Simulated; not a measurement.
# RbDyH4: from a guess to a relaxed structure

The task: take a trial cell of RbDyH4 to zero force and stress.

Method: DFT PBE, scalar-relativistic, plane waves, PAW; 4f electrons in the core of a trivalent norm-conserving potential.

2 further runs of the same task are left out: 1 that didn't finish, 1 set aside as unsound or not needed.

## 1. The structure to begin with

It takes space group Cmmm (No. 65, orthorhombic). Conventional cell: a = 5.278 Å, b = 6.242 Å, c = 5.273 Å, α = 90.00°, β = 90.00°, γ = 90.00°. Rb (site symmetry mmm) has 10 H at 2.49 to 2.71 Å in its first shell of neighbours. Dy (site symmetry mmm) is surrounded by 10 H at 2.49 to 2.71 Å. H (site symmetry m2m) is surrounded by 1 H at 1.26 Å. H (site symmetry m2m) is surrounded by 1 H at 1.25 Å.

Coordinates:

```
CELL_PARAMETERS angstrom
2.63901 -3.12094 0.00000
2.63901 3.12094 0.00000
0.00000 0.00000 5.27342
ATOMIC_POSITIONS crystal
Rb 0.00000 0.00000 0.00000
Dy 0.50000 0.50000 0.50000
H 0.60108 0.39892 0.00000
H 0.10041 0.89959 0.50000
H 0.89959 0.10041 0.50000
H 0.39892 0.60108 0.00000
```

A structure generator made this guess: species swapped into a database cell of LaGdC4 (Cmmm, No. 65), with Dy on the La sites, Rb on the Gd sites and H on the C sites. The dimensions are guesses.

## 2. A first look at the guess

input.yaml reads:

```yaml
crystal:
  lattice:
    - [2.6390134, -3.12093972, 0.0]
    - [2.6390134, 3.12093972, 0.0]
    - [0.0, 0.0, 5.27341739]
  atoms:
    - { symbol: Rb, position: [0.0, 0.0, 0.0] }
    - { symbol: Dy, position: [0.5, 0.5, 0.5] }
    - { symbol: H, position: [0.60108399, 0.39891601, 0.0] }
    - { symbol: H, position: [0.10040899, 0.89959101, 0.5] }
    - { symbol: H, position: [0.89959101, 0.10040899, 0.5] }
    - { symbol: H, position: [0.39891601, 0.60108399, 0.0] }
basis:
  ecutwfc: 630
kpoints:
  mp_grid: { grid: [4, 4, 4] }
hamiltonian:
  xc: pbe
  pseudopotentials:
    kind: paw
    paw: { Dy: "pseudopotentials/pbe/nc/lanthanide_3plus/Dy.nc.paw" }
scf:
  occupations: { method: gaussian, width: 0.1 }
  lower_state_search: "off"
output:
  forces: true
  stress: true
  eigenvalues: true
```

Command:

```
$ dft run input.yaml --threads 1 --pin off --max-ram 2560MiB --backend cpu --events-out ev --progress --plain --runs-dir out
```

The log of the run (excerpt; [...] marks lines left out):

```text
Warning: RAYON_NUM_THREADS=1 ignored (pool sized by the plan → 1); use --threads N
Dy: read from a norm-conserving record beside PAW files; such a site has no one-centre terms, and under a hybrid no exact exchange with its core (scaled_semilocal), whatever hamiltonian.pseudopotentials.frozen_core_exchange says
[...]
Pseudopotentials: kind: paw
Pseudopotential: Rb, paw, valence charge 9, recommended cutoff 420 eV (normal), Rb.paw
Pseudopotential: Dy, nc, valence charge 11, recommended cutoff 625.861884 eV (normal), <dir>
Pseudopotential: H, paw, valence charge 1, recommended cutoff 420 eV (normal), H.paw
Functional definition: PBE
[...]
Crystal: 6 atoms, lattice volume = 86.866 Å³
[...]
--- Forces (eV/Å), atoms counted from 1 ---
  atom   1  Rb    -0.00000000     0.00000000     0.00000000
  atom   2  Dy     0.00000000     0.00000000    -0.00000000
  atom   3  H      0.00000000     0.07656320    -0.00000000
  atom   4  H      0.00000000    -0.66841438    -0.00000000
  atom   5  H     -0.00000000     0.66841438     0.00000000
  atom   6  H     -0.00000000    -0.07656320     0.00000000
[...]
--- Stress (GPa, compression-positive) ---
       -5.822562       0.000000      -0.000000
        0.000000       5.593911      -0.000000
       -0.000000      -0.000000      -6.377878
  P = ⅓ Tr σ = -2.2022 GPa (-22.022 kbar)
--- Band table (eV; the first three rows and the last of 21) ---
  k-point 0: bands = ["-42.0061", "-20.0760", "-17.8133", "-17.7928", "-17.3906", "-4.4448", "-4.2255", "-3.9936", "-0.8536", "0.3560", "6.6233", "7.8447", "8.4228", "8.8129", "8.8662", "9.0558", "9.6364", "10.6620"]
[...]
```

Wall time 4.9 s (1 thread of Intel Xeon at 2.70GHz, shared host); peak memory 0.38 GiB.

From the probe: pressure -2.2 GPa, largest force 0.67 eV/Å, gap on this mesh none (metal). A cheap, loose relaxation comes first.

(Continued in part 2 of 3.)
